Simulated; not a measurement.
**ClH₃O₄W: a few steps of dynamics**

What does ClH₃O₄W do in its first 25 fs with a Nosé-Hoover thermostat, with the temperature set to 1000 K?

Computed with an electronic-structure code, Gaussian basis. Level: r2SCAN/def2-SVP with D3(BJ) with three-body dispersion.

### 1 The geometry

The structure was relaxed beforehand with PBE0-D4 in a triple-zeta def2 set. W takes the def2 core potential; no spin-orbit term is included.

SMILES `[O]=[W]([OH])([OH])([OH])[Cl]`, 9 atoms, charge 0, spin multiplicity 1.

Atoms are counted from 1 here; the program's logs count them from 0.

Bond lengths: O1–W2 1.699 Å, W2–O3 1.879 Å, W2–O4 1.874 Å, W2–O5 1.874 Å, W2–Cl6 2.421 Å, O3–H7 0.966 Å, O4–H8 0.963 Å, O5–H9 0.963 Å. Angles: O1–W2–O3 92.8°, O1–W2–O4 96.0°, O1–W2–O5 95.9°, O1–W2–Cl6 177.0°, O3–W2–O4 120.2°, O3–W2–O5 120.2°, O3–W2–Cl6 84.2°, O4–W2–O5 117.5°, O4–W2–Cl6 85.6°, O5–W2–Cl6 85.6°, W2–O3–H7 112.3°, W2–O4–H8 118.3°, W2–O5–H9 118.3°.

### 2 The run

The input, in.yaml:

```yaml
crystal:
  periodic: [false, false, false]
  atoms:
    - {symbol: O, position_ang: [0.017670, -1.250389, 1.311593]}
    - {symbol: W, position_ang: [0.029791, -0.082603, 0.077307]}
    - {symbol: O, position_ang: [1.899479, -0.151013, -0.093634]}
    - {symbol: O, position_ang: [-1.059968, -1.041737, -1.108412]}
    - {symbol: O, position_ang: [-0.775369, 1.275577, 1.087644]}
    - {symbol: Cl, position_ang: [0.173250, 1.571165, -1.685485]}
    - {symbol: H, position_ang: [2.228299, 0.452222, -0.772883]}
    - {symbol: H, position_ang: [-1.395424, -1.899648, -0.828676]}
    - {symbol: H, position_ang: [-1.029328, 1.080125, 1.995447]}
basis:
  gaussian: {orbitals: def2-SVP}
hamiltonian: {xc: {name: r2SCAN}, dispersion: d3bjatm}
md: {timestep: 0.5 fs, n_steps: 50, ensemble: nvt_nose_hoover, temperature: 1000, initial_velocities: maxwell_boltzmann, seed: 993}
```

Started as:

```sh
dft run in.yaml --threads 4 --pin off --events-out ev --progress --plain --max-ram 11315MiB
```

What it wrote:

```text
Functional definition: r2SCAN
  name "r2SCAN"
  cite "Furness, Kaplan, Ning, Perdew & Sun, J. Phys. Chem. Lett. 11, 8208 (2020) doi:10.1021/acs.jpclett.0c02405"
  cite "Furness, Kaplan, Ning, Perdew & Sun, J. Phys. Chem. Lett. 11, 9248 (2020) doi:10.1021/acs.jpclett.0c03077"
  parent r2scan
  parameter k0 = 0.174
  parameter k1 = 0.065
  parameter a1 = 4.9479
  exchange = r2scan_x(k0 = k0, k1 = k1, a1 = a1)
  correlation = r2scan_c
1248 factors; their error is unknown
mean field evaluation 1: about -22555.9472 eV, gradient 1.1e2 eV
mean field evaluation 2: about -22327.9869 eV, gradient 3.2e2 eV
mean field evaluation 4: about -22574.7974 eV, gradient 3.7e1 eV
mean field evaluation 8: about -22577.2939 eV, gradient 1.4e0 eV
mean field evaluation 16: about -22577.2469 eV, gradient 6.0e-4 eV
mean field -22577.24687996 eV, -829.6985194309 hartree, gradient 4.8e-5 eV, S^2 0.000000; 0 other end points of the search recorded, 0 dependent functions left out
the calculation of the forces begins
reference -22577.24690429 eV, -829.6985203251 hartree; 33, 33 occupied and 88, 88 virtual orbitals, 1248 factors
md step     0: t =     0.00 fs  T =  1000.0 K  F+E_penalty+E_count = -22577.31127993 eV  E_kin = 0.904820 eV  conserved = -22576.40645994 eV  (31 SCF iters)
these checks for a lower state are left out or cut short: starts, cluster_reference, orbital_swaps, neighbouring_geometries, increment
1248 factors; their error is unknown
mean field -22577.23948443 eV, -829.6982476502 hartree, gradient 1.6e-5 eV, S^2 0.000000; 0 other end points of the search recorded, 0 dependent functions left out
the calculation of the forces begins
reference -22577.23950879 eV, -829.6982485454 hartree; 33, 33 occupied and 88, 88 virtual orbitals, 1248 factors
md step     1: t =     0.50 fs  T =   992.4 K  F+E_penalty+E_count = -22577.30387135 eV  E_kin = 0.897957 eV  conserved = -22576.40591452 eV  (34 SCF iters, 7 dispersion substeps)
these checks for a lower state are left out or cut short: starts, cluster_reference, orbital_swaps, neighbouring_geometries, increment
1248 factors; their error is unknown
mean field evaluation 32: about -22577.2264 eV, gradient 1.6e-5 eV
mean field -22577.22639099 eV, -829.6977664751 hartree, gradient 1.6e-5 eV, S^2 0.000000; 0 other end points of the search recorded, 0 dependent functions left out
the calculation of the forces begins
reference -22577.22641537 eV, -829.6977673711 hartree; 33, 33 occupied and 88, 88 virtual orbitals, 1248 factors
md step     2: t =     1.00 fs  T =   978.5 K  F+E_penalty+E_count = -22577.29075734 eV  E_kin = 0.885370 eV  conserved = -22576.40538761 eV  (33 SCF iters, 7 dispersion substeps)
[... from here on, the SCF cycles and remarks between the steps are left out ...]
md step     3: t =     1.50 fs  T =   966.3 K  F+E_penalty+E_count = -22577.27951018 eV  E_kin = 0.874298 eV  conserved = -22576.40521373 eV  (33 SCF iters, 7 dispersion substeps)
md step     4: t =     2.00 fs  T =   958.4 K  F+E_penalty+E_count = -22577.27271760 eV  E_kin = 0.867208 eV  conserved = -22576.40551413 eV  (33 SCF iters, 7 dispersion substeps)
md step     5: t =     2.50 fs  T =   950.7 K  F+E_penalty+E_count = -22577.26623676 eV  E_kin = 0.860171 eV  conserved = -22576.40607530 eV  (33 SCF iters, 7 dispersion substeps)
md step     6: t =     3.00 fs  T =   934.7 K  F+E_penalty+E_count = -22577.25224423 eV  E_kin = 0.845741 eV  conserved = -22576.40651884 eV  (33 SCF iters, 7 dispersion substeps)
md step     7: t =     3.50 fs  T =   904.2 K  F+E_penalty+E_count = -22577.22469904 eV  E_kin = 0.818134 eV  conserved = -22576.40658956 eV  (34 SCF iters, 7 dispersion substeps)
md step     8: t =     4.00 fs  T =   858.6 K  F+E_penalty+E_count = -22577.18311321 eV  E_kin = 0.776864 eV  conserved = -22576.40628701 eV  (35 SCF iters, 7 dispersion substeps)
md step     9: t =     4.50 fs  T =   803.3 K  F+E_penalty+E_count = -22577.13261644 eV  E_kin = 0.726880 eV  conserved = -22576.40579182 eV  (35 SCF iters, 7 dispersion substeps)
md step    10: t =     5.00 fs  T =   747.1 K  F+E_penalty+E_count = -22577.08125205 eV  E_kin = 0.676007 eV  conserved = -22576.40532349 eV  (35 SCF iters, 7 dispersion substeps)
md step    11: t =     5.50 fs  T =   698.1 K  F+E_penalty+E_count = -22577.03657229 eV  E_kin = 0.631636 eV  conserved = -22576.40504424 eV  (35 SCF iters, 7 dispersion substeps)
md step    12: t =     6.00 fs  T =   661.1 K  F+E_penalty+E_count = -22577.00303928 eV  E_kin = 0.598156 eV  conserved = -22576.40502895 eV  (34 SCF iters, 7 dispersion substeps)
md step    13: t =     6.50 fs  T =   636.3 K  F+E_penalty+E_count = -22576.98080752 eV  E_kin = 0.575732 eV  conserved = -22576.40526597 eV  (33 SCF iters, 7 dispersion substeps)
md step    14: t =     7.00 fs  T =   619.5 K  F+E_penalty+E_count = -22576.96592398 eV  E_kin = 0.560502 eV  conserved = -22576.40566706 eV  (35 SCF iters, 7 dispersion substeps)
md step    15: t =     7.50 fs  T =   603.5 K  F+E_penalty+E_count = -22576.95178888 eV  E_kin = 0.546014 eV  conserved = -22576.40608312 eV  (35 SCF iters, 7 dispersion substeps)
md step    16: t =     8.00 fs  T =   580.9 K  F+E_penalty+E_count = -22576.93159812 eV  E_kin = 0.525644 eV  conserved = -22576.40633448 eV  (35 SCF iters, 7 dispersion substeps)
md step    17: t =     8.50 fs  T =   547.5 K  F+E_penalty+E_count = -22576.90122374 eV  E_kin = 0.495414 eV  conserved = -22576.40626953 eV  (36 SCF iters, 7 dispersion substeps)
md step    18: t =     9.00 fs  T =   504.2 K  F+E_penalty+E_count = -22576.86155738 eV  E_kin = 0.456251 eV  conserved = -22576.40585076 eV  (35 SCF iters, 7 dispersion substeps)
md step    19: t =     9.50 fs  T =   458.0 K  F+E_penalty+E_count = -22576.81899651 eV  E_kin = 0.414402 eV  conserved = -22576.40522731 eV  (36 SCF iters, 7 dispersion substeps)
md step    20: t =    10.00 fs  T =   418.9 K  F+E_penalty+E_count = -22576.78303682 eV  E_kin = 0.379043 eV  conserved = -22576.40471875 eV  (36 SCF iters, 7 dispersion substeps)
md step    21: t =    10.50 fs  T =   395.2 K  F+E_penalty+E_count = -22576.76137721 eV  E_kin = 0.357557 eV  conserved = -22576.40464017 eV  (34 SCF iters, 7 dispersion substeps)
md step    22: t =    11.00 fs  T =   388.0 K  F+E_penalty+E_count = -22576.75522888 eV  E_kin = 0.351100 eV  conserved = -22576.40505189 eV  (35 SCF iters, 7 dispersion substeps)
md step    23: t =    11.50 fs  T =   391.0 K  F+E_penalty+E_count = -22576.75844564 eV  E_kin = 0.353802 eV  conserved = -22576.40567999 eV  (36 SCF iters, 7 dispersion substeps)
md step    24: t =    12.00 fs  T =   394.1 K  F+E_penalty+E_count = -22576.76155047 eV  E_kin = 0.356581 eV  conserved = -22576.40613010 eV  (37 SCF iters, 7 dispersion substeps)
md step    25: t =    12.50 fs  T =   389.8 K  F+E_penalty+E_count = -22576.75760329 eV  E_kin = 0.352721 eV  conserved = -22576.40617802 eV  (36 SCF iters, 7 dispersion substeps)
md step    26: t =    13.00 fs  T =   377.2 K  F+E_penalty+E_count = -22576.74568743 eV  E_kin = 0.341259 eV  conserved = -22576.40586756 eV  (35 SCF iters, 7 dispersion substeps)
md step    27: t =    13.50 fs  T =   361.0 K  F+E_penalty+E_count = -22576.73042503 eV  E_kin = 0.326607 eV  conserved = -22576.40540541 eV  (36 SCF iters, 7 dispersion substeps)
md step    28: t =    14.00 fs  T =   348.8 K  F+E_penalty+E_count = -22576.71890404 eV  E_kin = 0.315631 eV  conserved = -22576.40501341 eV  (35 SCF iters, 7 dispersion substeps)
md step    29: t =    14.50 fs  T =   347.3 K  F+E_penalty+E_count = -22576.71722262 eV  E_kin = 0.314283 eV  conserved = -22576.40484028 eV  (36 SCF iters, 7 dispersion substeps)
md step    30: t =    15.00 fs  T =   359.4 K  F+E_penalty+E_count = -22576.72808616 eV  E_kin = 0.325223 eV  conserved = -22576.40493773 eV  (35 SCF iters, 7 dispersion substeps)
md step    31: t =    15.50 fs  T =   383.4 K  F+E_penalty+E_count = -22576.74992817 eV  E_kin = 0.346927 eV  conserved = -22576.40526814 eV  (35 SCF iters, 7 dispersion substeps)
md step    32: t =    16.00 fs  T =   413.6 K  F+E_penalty+E_count = -22576.77749587 eV  E_kin = 0.374261 eV  conserved = -22576.40572075 eV  (35 SCF iters, 7 dispersion substeps)
md step    33: t =    16.50 fs  T =   442.3 K  F+E_penalty+E_count = -22576.80363944 eV  E_kin = 0.400235 eV  conserved = -22576.40613603 eV  (36 SCF iters, 7 dispersion substeps)
md step    34: t =    17.00 fs  T =   462.6 K  F+E_penalty+E_count = -22576.82187807 eV  E_kin = 0.418536 eV  conserved = -22576.40634557 eV  (36 SCF iters, 7 dispersion substeps)
md step    35: t =    17.50 fs  T =   470.9 K  F+E_penalty+E_count = -22576.82905158 eV  E_kin = 0.426112 eV  conserved = -22576.40623578 eV  (35 SCF iters, 7 dispersion substeps)
md step    36: t =    18.00 fs  T =   469.5 K  F+E_penalty+E_count = -22576.82703721 eV  E_kin = 0.424817 eV  conserved = -22576.40582222 eV  (35 SCF iters, 7 dispersion substeps)
md step    37: t =    18.50 fs  T =   465.3 K  F+E_penalty+E_count = -22576.82237815 eV  E_kin = 0.420994 eV  conserved = -22576.40530076 eV  (35 SCF iters, 7 dispersion substeps)
md step    38: t =    19.00 fs  T =   466.8 K  F+E_penalty+E_count = -22576.82315867 eV  E_kin = 0.422408 eV  conserved = -22576.40499347 eV  (35 SCF iters, 7 dispersion substeps)
md step    39: t =    19.50 fs  T =   479.2 K  F+E_penalty+E_count = -22576.83410223 eV  E_kin = 0.433545 eV  conserved = -22576.40514271 eV  (35 SCF iters, 7 dispersion substeps)
md step    40: t =    20.00 fs  T =   499.9 K  F+E_penalty+E_count = -22576.85301021 eV  E_kin = 0.452276 eV  conserved = -22576.40568673 eV  (35 SCF iters, 7 dispersion substeps)
md step    41: t =    20.50 fs  T =   520.3 K  F+E_penalty+E_count = -22576.87171751 eV  E_kin = 0.470786 eV  conserved = -22576.40627733 eV  (35 SCF iters, 7 dispersion substeps)
md step    42: t =    21.00 fs  T =   531.0 K  F+E_penalty+E_count = -22576.88124676 eV  E_kin = 0.480451 eV  conserved = -22576.40655900 eV  (35 SCF iters, 7 dispersion substeps)
md step    43: t =    21.50 fs  T =   527.1 K  F+E_penalty+E_count = -22576.87716418 eV  E_kin = 0.476944 eV  conserved = -22576.40641633 eV  (35 SCF iters, 7 dispersion substeps)
md step    44: t =    22.00 fs  T =   510.7 K  F+E_penalty+E_count = -22576.86148570 eV  E_kin = 0.462135 eV  conserved = -22576.40598178 eV  (35 SCF iters, 7 dispersion substeps)
md step    45: t =    22.50 fs  T =   488.9 K  F+E_penalty+E_count = -22576.84081556 eV  E_kin = 0.442387 eV  conserved = -22576.40549057 eV  (35 SCF iters, 7 dispersion substeps)
md step    46: t =    23.00 fs  T =   469.8 K  F+E_penalty+E_count = -22576.82276684 eV  E_kin = 0.425109 eV  conserved = -22576.40514478 eV  (35 SCF iters, 7 dispersion substeps)
md step    47: t =    23.50 fs  T =   459.3 K  F+E_penalty+E_count = -22576.81275711 eV  E_kin = 0.415615 eV  conserved = -22576.40505227 eV  (34 SCF iters, 7 dispersion substeps)
md step    48: t =    24.00 fs  T =   459.0 K  F+E_penalty+E_count = -22576.81222764 eV  E_kin = 0.415347 eV  conserved = -22576.40522015 eV  (34 SCF iters, 7 dispersion substeps)
md step    49: t =    24.50 fs  T =   466.0 K  F+E_penalty+E_count = -22576.81847245 eV  E_kin = 0.421685 eV  conserved = -22576.40557175 eV  (35 SCF iters, 7 dispersion substeps)
these checks for a lower state are left out or cut short: starts, cluster_reference, orbital_swaps, neighbouring_geometries, increment
1248 factors; their error is unknown
mean field evaluation 416: about -22576.7620 eV, gradient 4.4e-5 eV
mean field -22576.76195407 eV, -829.6806987331 hartree, gradient 1.5e-5 eV, S^2 0.000000; 0 other end points of the search recorded, 0 dependent functions left out
the calculation of the forces begins
reference -22576.76197885 eV, -829.6806996437 hartree; 33, 33 occupied and 88, 88 virtual orbitals, 1248 factors
1248 factors; their error is unknown
mean field -22576.76195407 eV, -829.6806987331 hartree, gradient 1.5e-5 eV, S^2 0.000000; 1 other end points of the search recorded, 0 dependent functions left out
the calculation of the forces begins
reference -22576.76197885 eV, -829.6806996437 hartree; 33, 33 occupied and 88, 88 virtual orbitals, 1248 factors
md step    50: t =    25.00 fs  T =   474.3 K  F+E_penalty+E_count = -22576.82585924 eV  E_kin = 0.429140 eV  conserved = -22576.40596791 eV  (33 SCF iters, 7 dispersion substeps)
Total energy: -22576.82588402 eV, -829.6830481154 hartree
Atom 0 at    -0.060642    -1.278609     1.251923 Å, force     0.259505    -1.315850     1.179976 eV/Å
Atom 1 at     0.030447    -0.080989     0.065339 Å, force     0.471731     1.555895     0.129292 eV/Å
Atom 2 at     1.938258    -0.045056     0.058291 Å, force     0.070348     0.842682    -0.099100 eV/Å
Atom 3 at    -1.081277    -1.085835    -1.083094 Å, force    -0.208435     0.478184    -0.491055 eV/Å
Atom 4 at    -0.668392     1.208462     1.248599 Å, force    -0.055101     0.372825    -0.498200 eV/Å
Atom 5 at     0.155451     1.548833    -1.773861 Å, force    -0.014823    -0.044148     0.337694 eV/Å
Atom 6 at     2.371340     0.823850    -0.181751 Å, force    -0.715956    -1.185813    -0.082586 eV/Å
Atom 7 at    -1.966858    -1.317782    -0.764273 Å, force     0.084601    -0.376463     0.006164 eV/Å
Atom 8 at    -0.826855     1.149038     2.209964 Å, force     0.108131    -0.327312    -0.482184 eV/Å
Dipole moment:    -0.274743    -0.017586     0.649388 e Å
```

Run time: 3 min. Hardware: 4 threads of Arm Neoverse V1, shared host.

### 3 Frames and traces

One row in 4; energies are counted from the first frame:

| time (fs) | T (K) | potential (meV) | conserved (meV) | O3–H7 (Å) |
| --- | --- | --- | --- | --- |
| 0.0 | 1000 | 0.0 | 0.00 | 0.966 |
| 2.0 | 958 | 38.6 | 0.95 | 0.944 |
| 4.0 | 859 | 128.2 | 0.17 | 0.987 |
| 6.0 | 661 | 308.2 | 1.43 | 1.018 |
| 8.0 | 581 | 379.7 | 0.13 | 0.988 |
| 10.0 | 419 | 528.2 | 1.74 | 0.942 |
| 12.0 | 394 | 549.7 | 0.33 | 0.958 |
| 14.0 | 349 | 592.4 | 1.45 | 1.006 |
| 16.0 | 414 | 533.8 | 0.74 | 1.003 |
| 18.0 | 470 | 484.2 | 0.64 | 0.953 |
| 20.0 | 500 | 458.3 | 0.77 | 0.940 |
| 22.0 | 511 | 449.8 | 0.48 | 0.988 |
| 24.0 | 459 | 499.1 | 1.24 | 1.012 |

Positions (Å) and forces (eV/Å) at 25.0 fs:

```xyz
9

O    -0.061   -1.279    1.252    0.260   -1.316    1.180
W     0.030   -0.081    0.065    0.472    1.556    0.129
O     1.938   -0.045    0.058    0.070    0.843   -0.099
O    -1.081   -1.086   -1.083   -0.208    0.478   -0.491
O    -0.668    1.208    1.249   -0.055    0.373   -0.498
Cl    0.155    1.549   -1.774   -0.015   -0.044    0.338
H     2.371    0.824   -0.182   -0.716   -1.186   -0.083
H    -1.967   -1.318   -0.764    0.085   -0.376    0.006
H    -0.827    1.149    2.210    0.108   -0.327   -0.482
```

### 4 Results

```
                              quantity                          value
                                length             50 steps of 0.5 fs
     temperature, first and last frame                    1000, 474 K
              temperature, second half  mean 448 K, from 347 to 531 K
                swing of the potential                        594 meV
largest change of the conserved energy                       1.82 meV
                        range of O3–H7               0.936 to 1.018 Å
```

**Reading.** From 1000 K at the start the temperature swings between 347 and 1000 K: with 9 atoms it has no steady value yet; energy flows between kinetic and potential parts, and any thermostat adds or takes heat. The conserved energy moves by 1.82 meV, 0.3 % of the potential's swing, so the step is short enough for this stretch. O3–H7 swings most, by 0.08 Å; no bond breaks. A run of 25 fs gives no averages.
